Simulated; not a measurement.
# An interface of W on Si, part 2 of 2

The task, for Si: build the interface, and read its line-up and energy.

DFT PBE, scalar-relativistic, plane waves, PAW.

## 4. The substrate alone at its places in the stack


input.yaml

```yaml
crystal:
  lattice:
    - [5.469762429, 0.0, 0.0]
    - [-2.7348812145, 8.2046436436, 0.0]
    - [0.0, 0.0, 28.6582104963]
  atoms:
    - { symbol: Si, position: [0.2552698258, 0.2697149347, 0.3000051176] }
    - { symbol: Si, position: [0.0571030605, 0.4634234919, 0.2742107239] }
    - { symbol: Si, position: [0.7721749601, 0.7694160169, 0.2876804384] }
    - { symbol: Si, position: [0.6901377709, 0.3448607826, 0.3244906023] }
    - { symbol: Si, position: [0.3522623343, 0.6663809086, 0.3231906711] }
    - { symbol: Si, position: [-0.0580447674, 0.022407215, 0.3233359661] }
    - { symbol: Si, position: [0.7705870685, 0.1608440504, 0.3795378086] }
    - { symbol: Si, position: [0.4755729254, 0.487546161, 0.3743398604] }
    - { symbol: Si, position: [0.1246784943, 0.8282522357, 0.3594828551] }
    - { symbol: Si, position: [0.1485802967, 0.3119350251, 0.424247602] }
    - { symbol: Si, position: [0.8384858193, 0.6630847947, 0.4135281625] }
    - { symbol: Si, position: [0.3977977933, -0.0101010096, 0.4199943384] }
    - { symbol: Si, position: [0.2630146039, 0.1387893621, 0.4845585029] }
    - { symbol: Si, position: [0.0057972475, 0.505033493, 0.4632367646] }
    - { symbol: Si, position: [0.6088009938, 0.8162843228, 0.4508215768] }
    - { symbol: Si, position: [0.63540466, 0.3882311377, 0.5031012017] }
    - { symbol: Si, position: [0.3778967255, 0.6302487562, 0.5064968512] }
    - { symbol: Si, position: [-0.2153025272, 0.0047170713, 0.5081946434] }
basis:
  ecutwfc: 420
kpoints:
  mp_grid: { grid: [7, 5, 1] }
hamiltonian:
  xc: pbe
scf:
  occupations: { method: gaussian, width: 0.1 }
output:
  forces: true
  stress: true
  eigenvalues: true
efield:
  axis: 3
  dipole_correction: true
  ramp_width: 0.04
```

The run is started by

```bash
$ dft run input.yaml --threads 8 --pin off --max-ram 20480MiB --backend cpu --events-out ev --progress --plain --runs-dir out
```

Standard output, shortened:

```text
[...]
SCF converged after 9 iterations
Free energy (F): -11434.162033 eV
[...]
E sigma→0 (E₀):  -11434.143905 eV
Entropy (-TS):   -0.036256 eV (-2.014 meV/atom)
Fermi energy:    -1.707802 eV
Dipole field:    D = -0.002558 V/Å  (p = -0.018183 e·Å, saw-weighted, corrected)
Work function:   Φ+ = 4.8683 eV   Φ− = 4.7950 eV
Levels:          The Fermi level and band energies are counted from a zero that moves with the ramp; work functions are not
[...]
--- Forces (eV/Å), atoms counted from 1 ---
  atom   1  Si     0.16021650    -0.03312904    -0.03536678
  atom   2  Si    -0.05971625     0.08471812     0.15038680
  atom   3  Si     0.01306828    -0.08326691     0.08730338
  atom   4  Si     0.00767307    -0.05645181    -0.08128248
  atom   5  Si    -0.05264101     0.04039064    -0.06768358
  atom   6  Si     0.03560147     0.13064301     0.09996891
  atom   7  Si    -0.11735471    -0.11697538    -0.10742353
  atom   8  Si     0.07211940    -0.03098664    -0.05802800
[...]
--- Stress (GPa, compression-positive) ---
       -1.044120      -0.039141      -0.142812
       -0.039141      -0.806180       0.046234
       -0.142812       0.046234       0.076952
  P = ⅓ Tr σ = -0.5911 GPa (-5.911 kbar)
--- Band table (eV; the first three rows and the last of 18) ---
[...]
```

It took 12 s on 8 threads of Intel Xeon 6975P-C (Granite Rapids), shared host; peak memory 3.2 GiB.

From the log: work function 4.87 eV (top face), 4.80 eV (bottom face); dipole along +c -0.018 e·Å per cell.

## 5. The film alone at its places in the stack

input.yaml

```yaml
crystal:
  lattice:
    - [5.469762429, 0.0, 0.0]
    - [-2.7348812145, 8.2046436436, 0.0]
    - [0.0, 0.0, 28.6582104963]
  atoms:
    - { symbol: W, position: [0.5236428539, 0.5038892758, 0.5745405658] }
    - { symbol: W, position: [0.5226760593, 0.832661779, 0.5732184518] }
    - { symbol: W, position: [0.530635014, 0.165209677, 0.5656889028] }
    - { symbol: W, position: [0.0207464184, 0.505094552, 0.5687154962] }
    - { symbol: W, position: [0.0267766281, 0.8342387729, 0.5719972901] }
    - { symbol: W, position: [0.0424633766, 0.1710485004, 0.5702987276] }
    - { symbol: W, position: [0.2766048456, 0.3338008222, 0.6481205478] }
    - { symbol: W, position: [0.2752941532, 0.6673288642, 0.6485702064] }
    - { symbol: W, position: [0.2758158309, 0.0010938896, 0.646623879] }
    - { symbol: W, position: [0.7758895616, 0.3332641007, 0.6466537976] }
    - { symbol: W, position: [0.7818350396, 0.6718948808, 0.6481255629] }
    - { symbol: W, position: [0.77815136, 0.0060832237, 0.6478199703] }
    - { symbol: W, position: [1.027059152, 0.1695304382, 0.7215016468] }
    - { symbol: W, position: [1.0235772175, 0.498735583, 0.7211944869] }
    - { symbol: W, position: [1.032331978, 0.8402335917, 0.7210798909] }
    - { symbol: W, position: [0.5290433938, 0.1702502686, 0.721421115] }
    - { symbol: W, position: [0.5245728588, 0.4987154881, 0.7214260144] }
    - { symbol: W, position: [0.5293270485, 0.8376115699, 0.7213466225] }
basis:
  ecutwfc: 420
kpoints:
  mp_grid: { grid: [7, 5, 1] }
hamiltonian:
  xc: pbe
scf:
  occupations: { method: gaussian, width: 0.1 }
output:
  forces: true
  stress: true
  eigenvalues: true
efield:
  axis: 3
  dipole_correction: true
  ramp_width: 0.04
```

The run is started by

```bash
$ dft run input.yaml --threads 8 --pin off --max-ram 20480MiB --backend cpu --events-out ev --progress --plain --runs-dir out
```

Standard output, shortened:

```text
Warning: RAYON_NUM_THREADS=8 ignored (pool sized by the plan → 8); use --threads N
[...]
Pseudopotentials: kind: paw
Pseudopotential: W, paw, valence charge 14, recommended cutoff 420 eV (normal), W.paw
Functional definition: PBE
[...]
Crystal: 18 atoms, lattice volume = 1286.107 Å³
Basis set: ecut = 420 eV, 25149 PW (Γ), exchange–correlation on 80×120×384 points (8 copies of the dense FFT grid, shifted against one another)
Bands: 152, of which v1, the nominal top of the filled ones, is band 126 counted from 1 (125 counted from 0)
Symmetry: 1 space group operations
Space group: P1 (ITA 1), of the structure as read, at distance tolerance 1.1e-4 Å
k-points: 18 of 35 (time reversal used)
[...]
Fermi energy:    1.329871 eV
Dipole field:    D = 0.003117 V/Å  (p = 0.022157 e·Å, saw-weighted, corrected)
Work function:   Φ+ = 4.7691 eV   Φ− = 4.8585 eV
Levels:          The Fermi level and band energies are counted from a zero that moves with the ramp; work functions are not
[...]
--- Forces (eV/Å), atoms counted from 1 ---
  atom   1  W      0.13237061    -0.20483686    -0.45539106
  atom   2  W      0.10295782     0.25360021    -0.10098559
  atom   3  W      0.01208415     0.20584320     1.72803721
  atom   4  W      0.26224859    -0.22701187     1.27937202
  atom   5  W     -0.08013604     0.05070155     0.18549865
  atom   6  W     -0.47231696    -0.07983004     0.43802984
  atom   7  W      0.02007078    -0.00988234    -0.94881186
  atom   8  W      0.03634996     0.07354255    -0.64126032
[...]
--- Stress (GPa, compression-positive) ---
       -3.333873      -0.441027       0.003180
       -0.441027      -6.634134      -0.006652
        0.003180      -0.006652      -0.726859
  P = ⅓ Tr σ = -3.5650 GPa (-35.650 kbar)
--- Band table (eV; the first three rows and the last of 18) ---
[...]
```

It took 30 s on 8 threads of Intel Xeon 6975P-C (Granite Rapids), shared host; peak memory 7.1 GiB.

From the log: work function 4.77 eV (top face), 4.86 eV (bottom face); dipole along +c 0.022 e·Å per cell.

## 6. What the interface gives

```tsv
quantity	value
distance across the interface	1.65 Å
slope of the mean potential in base and film	+0.185, -0.407 eV/Å
excess energy, interface and two free faces	6.50 J/m²
work of separation, rigid parts	4.10 J/m²
```

## 7. Results

The summary covers parts 1 to 2.

```
                                                      quantity      value
excess energy, interface and two free faces (shift (0.5, 0.5))  6.50 J/m²
            work of separation, rigid parts (shift (0.5, 0.5))  4.10 J/m²
```

The mean potential slopes too steeply across these thin layers for an offset or barrier to be read. Against the base's bulk and the strained film's bulk the cell costs 6.50 J/m² for the interface and two free faces. Pulling the frozen parts apart takes 4.10 J/m². Spin-orbit coupling is left out for W.
